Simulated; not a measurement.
# NiH: a two-dimensional strain map

Aim: for NiH, strain the cell in the xy plane and along z independently.

Program: an electronic-structure code. Level of theory: DFT PBEsol, scalar-relativistic, plane waves, PAW. These are calculated values, not measurements.

## Step 1: The system as given

It takes space group Fm-3m (No. 225, cubic). The conventional cell has a = 3.677 Å, b = 3.677 Å, c = 3.677 Å, α = 90.00°, β = 90.00°, γ = 90.00°. Ni (site symmetry m-3m) is surrounded by 6 H at 1.84 Å. Around H (site symmetry m-3m) lie 6 Ni at 1.84 Å.

As a file:

```
Ni H
1.0
     0.00000    1.83867    1.83867
     1.83867    0.00000    1.83867
     1.83867    1.83867    0.00000
Ni H
1 1
Direct
  0.00000 0.00000 0.00000
  0.50000 0.50000 0.50000
```

It goes back to an entry of the Materials Project, which need not be the stable form.

No relaxation comes first: the listed cell is the starting point.

## Step 2: Zero of energy

The reference gives a free energy of -5820.8593 eV, pressure -1.27 GPa, largest force 0.000 eV/Å and gap on the mesh none (metal). It was computed beforehand with the settings of the runs below.

## Step 3: Next: a two-dimensional strain map

The cell is strained by p along both x and y and by q along z, with fractional coordinates fixed.

## Step 4: At p = -0.050, q = -0.050

input.yaml reads:

```yaml
crystal:
  lattice:
    - [0.0, 1.7467376834, 1.7467376834]
    - [1.7467376834, 0.0, 1.7467376834]
    - [1.7467376834, 1.7467376834, 0.0]
  atoms:
    - { symbol: Ni, position: [0.0, 0.0, 0.0] }
    - { symbol: H, position: [0.5, 0.5, 0.5] }
basis:
  ecutwfc: 420
kpoints:
  mp_grid: { grid: [22, 22, 22] }
hamiltonian:
  xc: pbesol
scf:
  occupations: { method: gaussian, width: 0.15 }
output:
  forces: true
  stress: true
  eigenvalues: true
```

Log, shortened:

```text
Warning: RAYON_NUM_THREADS=1 ignored (pool sized by the plan → 1); use --threads N
[...]
Pseudopotentials: kind: paw
Pseudopotential: Ni, paw, valence charge 18, recommended cutoff 420 eV (normal), Ni.paw
Pseudopotential: H, paw, valence charge 1, recommended cutoff 420 eV (normal), H.paw
Functional definition: PBEsol
[...]
Crystal: 2 atoms, lattice volume = 10.659 Å³
Basis set: ecut = 420 eV, 181 PW (Γ), exchange–correlation on 36×36×36 points (8 copies of the dense FFT grid, shifted against one another)
Bands: 14, of which v1, the nominal top of the filled ones, is band 10 counted from 1 (9 counted from 0)
Symmetry: 48 space group operations
Space group: Fm-3m (ITA 225), of the structure as read, at distance tolerance 2.2e-5 Å
k-points: 328 of 10648
[...]
SCF iter   1: F=—  HF=-5820.651429 eV  |F-HF|=—  |Δ(HF+E_count)|=         —  Δρ=2.29e-2  dr2=2.56e-2  ethr=1.77e-3  ⟨swp⟩=4.9  Hψ=22864  notcnv=0
[...]
SCF iter   6: F=-5820.644997 eV  HF=-5820.644997 eV  |F-HF|=8.60e-10  |Δ(HF+E_count)|=   9.51e-9  Δρ=1.93e-6  dr2=9.45e-11  ethr=2.17e-11  ⟨swp⟩=2.9  Hψ=17337  notcnv=0
[...]
SCF converged after 6 iterations
Free energy (F): -5820.644997 eV
[...]
E sigma→0 (E₀):  -5820.641602 eV
Entropy (-TS):   -0.006790 eV (-3.395 meV/atom)
Fermi energy:    20.965379 eV
[...]
--- Forces (eV/Å), atoms counted from 1 ---
  atom   1  Ni    -0.00000000     0.00000000    -0.00000000
  atom   2  H      0.00000000    -0.00000000    -0.00000000
[...]
--- Stress (GPa, compression-positive) ---
       46.250083       0.000000       0.000000
       -0.000000      46.250083      -0.000000
        0.000000       0.000000      46.250083
  P = ⅓ Tr σ = 46.2501 GPa (462.501 kbar)
--- Band table (eV; the first three rows and the last of 328) ---
  k-point 0: bands = ["-82.1990", "-42.6366", "-42.6366", "-42.6366", "6.7990", "18.3198", "18.3198", "18.3198", "19.4313", "19.4313", "37.8361", "43.0398", "44.0095", "44.0095"]
[...]
```

Run time: 1.3 s. Hardware: 1 thread of an x86-64 CPU, shared host; peak memory 0.39 GiB.

## Step 5: At p = -0.050, q = 0.000

Changes to input.yaml since step 4:

```diff
@@ -2,4 +2,4 @@
   lattice:
-    - [0.0, 1.7467376834, 1.7467376834]
-    - [1.7467376834, 0.0, 1.7467376834]
+    - [0.0, 1.7467376834, 1.8386712457]
+    - [1.7467376834, 0.0, 1.8386712457]
     - [1.7467376834, 1.7467376834, 0.0]
```

Log, shortened:

```text
Warning: RAYON_NUM_THREADS=1 ignored (pool sized by the plan → 1); use --threads N
[...]
[... 4 set-up lines as earlier in the session ...]
[...]
Crystal: 2 atoms, lattice volume = 11.220 Å³
Basis set: ecut = 420 eV, 199 PW (Γ), exchange–correlation on 36×36×36 points (8 copies of the dense FFT grid, shifted against one another)
Bands: 14, of which v1, the nominal top of the filled ones, is band 10 counted from 1 (9 counted from 0)
Symmetry: 16 space group operations
Space group: I4/mmm (ITA 139), of the structure as read, at distance tolerance 2.2e-5 Å
k-points: 834 of 10648
[...]
SCF iter   1: F=—  HF=-5820.763793 eV  |F-HF|=—  |Δ(HF+E_count)|=         —  Δρ=2.13e-2  dr2=2.27e-2  ethr=1.77e-3  ⟨swp⟩=5.0  Hψ=58130  notcnv=0
[...]
SCF iter   6: F=-5820.758047 eV  HF=-5820.758047 eV  |F-HF|=3.46e-11  |Δ(HF+E_count)|=   1.14e-9  Δρ=1.08e-6  dr2=3.06e-11  ethr=2.08e-11  ⟨swp⟩=3.0  Hψ=38510  notcnv=0
[...]
SCF converged after 6 iterations
Free energy (F): -5820.758047 eV
[...]
E sigma→0 (E₀):  -5820.754292 eV
Entropy (-TS):   -0.007511 eV (-3.755 meV/atom)
Fermi energy:    19.672661 eV
[...]
--- Forces (eV/Å), atoms counted from 1 ---
  atom   1  Ni     0.00000000     0.00000000     0.00000000
  atom   2  H     -0.00000000    -0.00000000    -0.00000000
[...]
--- Stress (GPa, compression-positive) ---
       31.445916       0.000000       0.000000
        0.000000      31.445916      -0.000000
        0.000000      -0.000000      19.964750
  P = ⅓ Tr σ = 27.6189 GPa (276.189 kbar)
--- Band table (eV; the first three rows and the last of 834) ---
  k-point 0: bands = ["-83.3624", "-43.8286", "-43.8286", "-43.8037", "6.0477", "16.9756", "17.3516", "17.3516", "18.0637", "18.3854", "35.9235", "41.4754", "41.8207", "42.2836"]
[...]
```

It took 3.3 s on 1 thread of an x86-64 CPU, shared host; peak memory 0.48 GiB.

## Step 6: At p = -0.050, q = 0.050

Changes to input.yaml since step 5:

```diff
@@ -2,4 +2,4 @@
   lattice:
-    - [0.0, 1.7467376834, 1.8386712457]
-    - [1.7467376834, 0.0, 1.8386712457]
+    - [0.0, 1.7467376834, 1.930604808]
+    - [1.7467376834, 0.0, 1.930604808]
     - [1.7467376834, 1.7467376834, 0.0]
```

Log, shortened:

```text
[...]
SCF converged after 6 iterations
Free energy (F): -5820.794681 eV
[...]
E sigma→0 (E₀):  -5820.790516 eV
Entropy (-TS):   -0.008330 eV (-4.165 meV/atom)
Fermi energy:    18.491618 eV
[...]
--- Forces (eV/Å), atoms counted from 1 ---
  atom   1  Ni    -0.00000000     0.00000000     0.00000000
  atom   2  H      0.00000000    -0.00000000    -0.00000000
[...]
--- Stress (GPa, compression-positive) ---
       20.385395       0.000000       0.000000
        0.000000      20.385395      -0.000000
        0.000000      -0.000000       2.116095
  P = ⅓ Tr σ = 14.2956 GPa (142.956 kbar)
--- Band table (eV; the first three rows and the last of 834) ---
  k-point 0: bands = ["-84.4293", "-44.9169", "-44.9169", "-44.8740", "5.3689", "15.7619", "16.4664", "16.4664", "16.7807", "17.4067", "34.1554", "39.8914", "40.1236", "40.6567"]
[...]
```

It took 3.5 s on 1 thread of an x86-64 CPU, shared host; peak memory 0.48 GiB.

## Step 7: p = 0.000, q = -0.050

Changes to input.yaml since step 6:

```diff
@@ -2,5 +2,5 @@
   lattice:
-    - [0.0, 1.7467376834, 1.930604808]
-    - [1.7467376834, 0.0, 1.930604808]
-    - [1.7467376834, 1.7467376834, 0.0]
+    - [0.0, 1.8386712457, 1.7467376834]
+    - [1.8386712457, 0.0, 1.7467376834]
+    - [1.8386712457, 1.8386712457, 0.0]
   atoms:
```

Log, shortened:

```text
Warning: RAYON_NUM_THREADS=1 ignored (pool sized by the plan → 1); use --threads N
[...]
[... 4 set-up lines as earlier in the session ...]
[...]
Crystal: 2 atoms, lattice volume = 11.810 Å³
Basis set: ecut = 420 eV, 257 PW (Γ), exchange–correlation on 36×36×36 points (8 copies of the dense FFT grid, shifted against one another)
Bands: 14, of which v1, the nominal top of the filled ones, is band 10 counted from 1 (9 counted from 0)
[... 1 set-up line as earlier in the session ...]
Space group: I4/mmm (ITA 139), of the structure as read, at distance tolerance 2.3e-5 Å
k-points: 834 of 10648
[...]
SCF iter   1: F=—  HF=-5820.834930 eV  |F-HF|=—  |Δ(HF+E_count)|=         —  Δρ=1.96e-2  dr2=2.01e-2  ethr=1.77e-3  ⟨swp⟩=4.9  Hψ=57226  notcnv=0
[...]
SCF iter   6: F=-5820.829821 eV  HF=-5820.829821 eV  |F-HF|=2.18e-11  |Δ(HF+E_count)|=  9.94e-10  Δρ=9.88e-7  dr2=3.44e-11  ethr=1.46e-11  ⟨swp⟩=3.2  Hψ=39440  notcnv=0
[...]
SCF converged after 6 iterations
Free energy (F): -5820.829821 eV
[...]
E sigma→0 (E₀):  -5820.825819 eV
Entropy (-TS):   -0.008002 eV (-4.001 meV/atom)
Fermi energy:    18.446681 eV
[...]
--- Forces (eV/Å), atoms counted from 1 ---
  atom   1  Ni    -0.00000000    -0.00000000    -0.00000000
  atom   2  H      0.00000000     0.00000000    -0.00000000
[...]
--- Stress (GPa, compression-positive) ---
        8.927928       0.000000       0.000000
        0.000000       8.927928       0.000000
        0.000000       0.000000      17.720891
  P = ⅓ Tr σ = 11.8589 GPa (118.589 kbar)
--- Band table (eV; the first three rows and the last of 834) ---
  k-point 0: bands = ["-84.4674", "-44.9646", "-44.9316", "-44.9316", "5.3447", "16.0700", "16.0700", "16.4007", "16.9798", "17.2125", "34.0851", "39.9147", "40.1844", "40.1844"]
[...]
```

Run time: 3.4 s. Hardware: 1 thread of an x86-64 CPU, shared host; peak memory 0.48 GiB.

## Step 8: At p = 0.000, q = 0.050

Changes to input.yaml since step 7:

```diff
@@ -2,4 +2,4 @@
   lattice:
-    - [0.0, 1.8386712457, 1.7467376834]
-    - [1.8386712457, 0.0, 1.7467376834]
+    - [0.0, 1.8386712457, 1.930604808]
+    - [1.8386712457, 0.0, 1.930604808]
     - [1.8386712457, 1.8386712457, 0.0]
```

Log, shortened:

```text
[...]
SCF converged after 6 iterations
Free energy (F): -5820.828432 eV
[...]
E sigma→0 (E₀):  -5820.823766 eV
Entropy (-TS):   -0.009333 eV (-4.667 meV/atom)
Fermi energy:    16.227144 eV
[...]
--- Forces (eV/Å), atoms counted from 1 ---
  atom   1  Ni     0.00000000     0.00000000     0.00000000
  atom   2  H      0.00000000    -0.00000000    -0.00000000
[...]
--- Stress (GPa, compression-positive) ---
       -8.722198       0.000000       0.000000
        0.000000      -8.722198      -0.000000
        0.000000      -0.000000     -13.666191
  P = ⅓ Tr σ = -10.3702 GPa (-103.702 kbar)
--- Band table (eV; the first three rows and the last of 834) ---
  k-point 0: bands = ["-86.4753", "-46.9829", "-46.9829", "-46.9610", "4.0963", "14.0787", "14.3707", "14.3707", "14.9345", "15.1740", "30.6930", "36.8121", "36.9719", "36.9719"]
[...]
```

Run time: 3.4 s. Hardware: 1 thread of an x86-64 CPU, shared host; peak memory 0.49 GiB.

## Step 9: At p = 0.050, q = -0.050

Changes to input.yaml since step 8:

```diff
@@ -2,5 +2,5 @@
   lattice:
-    - [0.0, 1.8386712457, 1.930604808]
-    - [1.8386712457, 0.0, 1.930604808]
-    - [1.8386712457, 1.8386712457, 0.0]
+    - [0.0, 1.930604808, 1.7467376834]
+    - [1.930604808, 0.0, 1.7467376834]
+    - [1.930604808, 1.930604808, 0.0]
   atoms:
```

Log, shortened:

```text
[...]
SCF converged after 6 iterations
Free energy (F): -5820.808587 eV
[...]
E sigma→0 (E₀):  -5820.803891 eV
Entropy (-TS):   -0.009391 eV (-4.696 meV/atom)
Fermi energy:    16.262260 eV
[...]
--- Forces (eV/Å), atoms counted from 1 ---
  atom   1  Ni     0.00000000     0.00000000    -0.00000000
  atom   2  H      0.00000000     0.00000000    -0.00000000
[...]
--- Stress (GPa, compression-positive) ---
      -12.316396       0.000000       0.000000
        0.000000     -12.316396       0.000000
        0.000000       0.000000      -1.458239
  P = ⅓ Tr σ = -8.6970 GPa (-86.970 kbar)
--- Band table (eV; the first three rows and the last of 834) ---
  k-point 0: bands = ["-86.4469", "-46.9915", "-46.9242", "-46.9242", "4.1162", "14.1367", "14.1367", "14.6822", "14.8707", "15.1958", "30.8119", "36.9302", "36.9302", "37.2290"]
[...]
```

Wall time 3.5 s (1 thread of an x86-64 CPU, shared host); peak memory 0.49 GiB.

## Step 10: p = 0.050, q = 0.000

Changes to input.yaml since step 9:

```diff
@@ -2,4 +2,4 @@
   lattice:
-    - [0.0, 1.930604808, 1.7467376834]
-    - [1.930604808, 0.0, 1.7467376834]
+    - [0.0, 1.930604808, 1.8386712457]
+    - [1.930604808, 0.0, 1.8386712457]
     - [1.930604808, 1.930604808, 0.0]
```

Log, shortened:

```text
[...]
SCF converged after 6 iterations
Free energy (F): -5820.769946 eV
[...]
E sigma→0 (E₀):  -5820.764971 eV
Entropy (-TS):   -0.009951 eV (-4.976 meV/atom)
Fermi energy:    15.221264 eV
[...]
--- Forces (eV/Å), atoms counted from 1 ---
  atom   1  Ni     0.00000000     0.00000000     0.00000000
  atom   2  H      0.00000000     0.00000000     0.00000000
[...]
--- Stress (GPa, compression-positive) ---
      -19.174285       0.000000       0.000000
        0.000000     -19.174285       0.000000
        0.000000       0.000000     -15.528579
  P = ⅓ Tr σ = -17.9590 GPa (-179.590 kbar)
--- Band table (eV; the first three rows and the last of 834) ---
  k-point 0: bands = ["-87.3884", "-47.9165", "-47.8890", "-47.8890", "3.5418", "13.3191", "13.3191", "13.5771", "14.0361", "14.2105", "29.1395", "35.3307", "35.3307", "35.4159"]
[...]
```

It took 3.6 s on 1 thread of an x86-64 CPU, shared host; peak memory 0.5 GiB.

## Step 11: p = 0.050, q = 0.050

Changes to input.yaml since step 10:

```diff
@@ -2,4 +2,4 @@
   lattice:
-    - [0.0, 1.930604808, 1.8386712457]
-    - [1.930604808, 0.0, 1.8386712457]
+    - [0.0, 1.930604808, 1.930604808]
+    - [1.930604808, 0.0, 1.930604808]
     - [1.930604808, 1.930604808, 0.0]
```

Log, shortened:

```text
[...]
SCF converged after 6 iterations
Free energy (F): -5820.683439 eV
[...]
E sigma→0 (E₀):  -5820.678065 eV
Entropy (-TS):   -0.010749 eV (-5.374 meV/atom)
Fermi energy:    14.268577 eV
[...]
--- Forces (eV/Å), atoms counted from 1 ---
  atom   1  Ni    -0.00000000     0.00000000    -0.00000000
  atom   2  H      0.00000000     0.00000000     0.00000000
[...]
--- Stress (GPa, compression-positive) ---
      -24.147594       0.000000      -0.000000
        0.000000     -24.147594       0.000000
       -0.000000       0.000000     -24.147594
  P = ⅓ Tr σ = -24.1476 GPa (-241.476 kbar)
--- Band table (eV; the first three rows and the last of 328) ---
  k-point 0: bands = ["-88.2539", "-48.7717", "-48.7717", "-48.7717", "3.0231", "12.5756", "12.5756", "12.5756", "13.2546", "13.2546", "27.6302", "33.8323", "33.8323", "33.8323"]
[...]
```

Run time: 1.5 s. Hardware: 1 thread of an x86-64 CPU, shared host; peak memory 0.38 GiB.

## Step 12: At p = -0.050, q = -0.025

Changes to input.yaml since step 11:

```diff
@@ -2,5 +2,5 @@
   lattice:
-    - [0.0, 1.930604808, 1.930604808]
-    - [1.930604808, 0.0, 1.930604808]
-    - [1.930604808, 1.930604808, 0.0]
+    - [0.0, 1.7467376834, 1.7927044646]
+    - [1.7467376834, 0.0, 1.7927044646]
+    - [1.7467376834, 1.7467376834, 0.0]
   atoms:
```

Log, shortened:

```text
Warning: RAYON_NUM_THREADS=1 ignored (pool sized by the plan → 1); use --threads N
[...]
[... 4 set-up lines as earlier in the session ...]
[...]
Crystal: 2 atoms, lattice volume = 10.939 Å³
Basis set: ecut = 420 eV, 197 PW (Γ), exchange–correlation on 36×36×36 points (8 copies of the dense FFT grid, shifted against one another)
Bands: 14, of which v1, the nominal top of the filled ones, is band 10 counted from 1 (9 counted from 0)
[... 2 set-up lines as earlier in the session ...]
k-points: 834 of 10648
[...]
SCF iter   1: F=—  HF=-5820.719049 eV  |F-HF|=—  |Δ(HF+E_count)|=         —  Δρ=2.21e-2  dr2=2.42e-2  ethr=1.77e-3  ⟨swp⟩=5.0  Hψ=58356  notcnv=0
[...]
SCF iter   6: F=-5820.713003 eV  HF=-5820.713003 eV  |F-HF|=9.09e-12  |Δ(HF+E_count)|=  5.91e-10  Δρ=1.10e-6  dr2=4.46e-11  ethr=6.81e-12  ⟨swp⟩=2.7  Hψ=38804  notcnv=0
[...]
SCF converged after 6 iterations
Free energy (F): -5820.713003 eV
[...]
E sigma→0 (E₀):  -5820.709456 eV
Entropy (-TS):   -0.007095 eV (-3.547 meV/atom)
Fermi energy:    20.303506 eV
[...]
--- Forces (eV/Å), atoms counted from 1 ---
  atom   1  Ni     0.00000000     0.00000000     0.00000000
  atom   2  H      0.00000000    -0.00000000    -0.00000000
[...]
--- Stress (GPa, compression-positive) ---
       38.305138       0.000000       0.000000
        0.000000      38.305138      -0.000000
        0.000000      -0.000000      31.882834
  P = ⅓ Tr σ = 36.1644 GPa (361.644 kbar)
--- Band table (eV; the first three rows and the last of 834) ---
  k-point 0: bands = ["-82.7937", "-43.2467", "-43.2467", "-43.2331", "6.4133", "17.6300", "17.8242", "17.8242", "18.7376", "18.8994", "36.8589", "42.2280", "42.8758", "43.1330"]
[...]
```

Run time: 3.2 s. Hardware: 1 thread of an x86-64 CPU, shared host; peak memory 0.47 GiB.

## Step 13: p = -0.050, q = 0.025

Changes to input.yaml since step 12:

```diff
@@ -2,4 +2,4 @@
   lattice:
-    - [0.0, 1.7467376834, 1.7927044646]
-    - [1.7467376834, 0.0, 1.7927044646]
+    - [0.0, 1.7467376834, 1.8846380268]
+    - [1.7467376834, 0.0, 1.8846380268]
     - [1.7467376834, 1.7467376834, 0.0]
```

Log, shortened:

```text
[...]
SCF converged after 6 iterations
Free energy (F): -5820.784159 eV
[...]
E sigma→0 (E₀):  -5820.780213 eV
Entropy (-TS):   -0.007891 eV (-3.946 meV/atom)
Fermi energy:    19.070189 eV
[...]
--- Forces (eV/Å), atoms counted from 1 ---
  atom   1  Ni    -0.00000000     0.00000000    -0.00000000
  atom   2  H      0.00000000     0.00000000     0.00000000
[...]
--- Stress (GPa, compression-positive) ---
       25.504027       0.000000       0.000000
        0.000000      25.504027       0.000000
        0.000000       0.000000      10.180207
  P = ⅓ Tr σ = 20.3961 GPa (203.961 kbar)
--- Band table (eV; the first three rows and the last of 834) ---
  k-point 0: bands = ["-83.9065", "-44.3842", "-44.3842", "-44.3497", "5.6999", "16.3541", "16.9001", "16.9001", "17.4114", "17.8885", "35.0217", "40.7746", "40.8334", "41.4525"]
[...]
```

Wall time 3.3 s (1 thread of an x86-64 CPU, shared host); peak memory 0.48 GiB.

## Step 14: Point p = -0.025, q = -0.050

Changes to input.yaml since step 13:

```diff
@@ -2,5 +2,5 @@
   lattice:
-    - [0.0, 1.7467376834, 1.8846380268]
-    - [1.7467376834, 0.0, 1.8846380268]
-    - [1.7467376834, 1.7467376834, 0.0]
+    - [0.0, 1.7927044646, 1.7467376834]
+    - [1.7927044646, 0.0, 1.7467376834]
+    - [1.7927044646, 1.7927044646, 0.0]
   atoms:
```

Log, shortened:

```text
[...]
SCF converged after 6 iterations
Free energy (F): -5820.769513 eV
[...]
E sigma→0 (E₀):  -5820.765811 eV
Entropy (-TS):   -0.007402 eV (-3.701 meV/atom)
Fermi energy:    19.658974 eV
[...]
--- Forces (eV/Å), atoms counted from 1 ---
  atom   1  Ni     0.00000000     0.00000000     0.00000000
  atom   2  H      0.00000000    -0.00000000    -0.00000000
[...]
--- Stress (GPa, compression-positive) ---
       25.020089       0.000000       0.000000
        0.000000      25.020089      -0.000000
        0.000000      -0.000000      30.644052
  P = ⅓ Tr σ = 26.8947 GPa (268.947 kbar)
--- Band table (eV; the first three rows and the last of 834) ---
  k-point 0: bands = ["-83.3732", "-43.8423", "-43.8263", "-43.8263", "6.0404", "17.1507", "17.1507", "17.3327", "18.1578", "18.2953", "35.9005", "41.4177", "42.0233", "42.0233"]
[...]
```

It took 3.3 s on 1 thread of an x86-64 CPU, shared host; peak memory 0.47 GiB.

## Step 15: p = -0.025, q = 0.000

Changes to input.yaml since step 14:

```diff
@@ -2,4 +2,4 @@
   lattice:
-    - [0.0, 1.7927044646, 1.7467376834]
-    - [1.7927044646, 0.0, 1.7467376834]
+    - [0.0, 1.7927044646, 1.8386712457]
+    - [1.7927044646, 0.0, 1.8386712457]
     - [1.7927044646, 1.7927044646, 0.0]
```

Log, shortened:

```text
Warning: RAYON_NUM_THREADS=1 ignored (pool sized by the plan → 1); use --threads N
[...]
[... 4 set-up lines as earlier in the session ...]
[...]
Crystal: 2 atoms, lattice volume = 11.818 Å³
Basis set: ecut = 420 eV, 255 PW (Γ), exchange–correlation on 36×36×36 points (8 copies of the dense FFT grid, shifted against one another)
Bands: 14, of which v1, the nominal top of the filled ones, is band 10 counted from 1 (9 counted from 0)
[... 2 set-up lines as earlier in the session ...]
k-points: 834 of 10648
[...]
SCF iter   1: F=—  HF=-5820.843781 eV  |F-HF|=—  |Δ(HF+E_count)|=         —  Δρ=1.95e-2  dr2=2.03e-2  ethr=1.77e-3  ⟨swp⟩=4.9  Hψ=57001  notcnv=0
[...]
SCF iter   6: F=-5820.838724 eV  HF=-5820.838724 eV  |F-HF|=2.73e-12  |Δ(HF+E_count)|=  1.64e-10  Δρ=1.34e-6  dr2=7.25e-11  ethr=1.42e-11  ⟨swp⟩=3.1  Hψ=40279  notcnv=0
[...]
SCF converged after 6 iterations
Free energy (F): -5820.838724 eV
[...]
E sigma→0 (E₀):  -5820.834719 eV
Entropy (-TS):   -0.008011 eV (-4.005 meV/atom)
Fermi energy:    18.433645 eV
[...]
--- Forces (eV/Å), atoms counted from 1 ---
  atom   1  Ni    -0.00000000     0.00000000    -0.00000000
  atom   2  H      0.00000000     0.00000000    -0.00000000
[...]
--- Stress (GPa, compression-positive) ---
       12.734288       0.000000       0.000000
        0.000000      12.734288       0.000000
        0.000000      -0.000000       8.314476
  P = ⅓ Tr σ = 11.2610 GPa (112.610 kbar)
--- Band table (eV; the first three rows and the last of 834) ---
  k-point 0: bands = ["-84.4773", "-44.9570", "-44.9570", "-44.9442", "5.3382", "16.0520", "16.2228", "16.2228", "17.0309", "17.1702", "34.0560", "39.8574", "40.1535", "40.3235"]
[...]
```

Run time: 3.3 s. Hardware: 1 thread of an x86-64 CPU, shared host; peak memory 0.46 GiB.

## Step 16: p = -0.025, q = 0.050

Changes to input.yaml since step 15:

```diff
@@ -2,4 +2,4 @@
   lattice:
-    - [0.0, 1.7927044646, 1.8386712457]
-    - [1.7927044646, 0.0, 1.8386712457]
+    - [0.0, 1.7927044646, 1.930604808]
+    - [1.7927044646, 0.0, 1.930604808]
     - [1.7927044646, 1.7927044646, 0.0]
```

Log, shortened:

```text
[...]
SCF converged after 6 iterations
Free energy (F): -5820.840028 eV
[...]
E sigma→0 (E₀):  -5820.835633 eV
Entropy (-TS):   -0.008791 eV (-4.395 meV/atom)
Fermi energy:    17.317501 eV
[...]
--- Forces (eV/Å), atoms counted from 1 ---
  atom   1  Ni    -0.00000000     0.00000000    -0.00000000
  atom   2  H      0.00000000    -0.00000000     0.00000000
[...]
--- Stress (GPa, compression-positive) ---
        3.650443       0.000000       0.000000
        0.000000       3.650443       0.000000
        0.000000       0.000000      -6.552752
  P = ⅓ Tr σ = 0.2494 GPa (2.494 kbar)
--- Band table (eV; the first three rows and the last of 834) ---
  k-point 0: bands = ["-85.4888", "-45.9880", "-45.9880", "-45.9555", "4.7047", "14.8961", "15.3769", "15.3769", "15.8357", "16.2472", "32.3719", "38.3481", "38.5121", "38.7388"]
[...]
```

Wall time 3.4 s (1 thread of an x86-64 CPU, shared host); peak memory 0.48 GiB.

(Continued in part 2 of 2.)
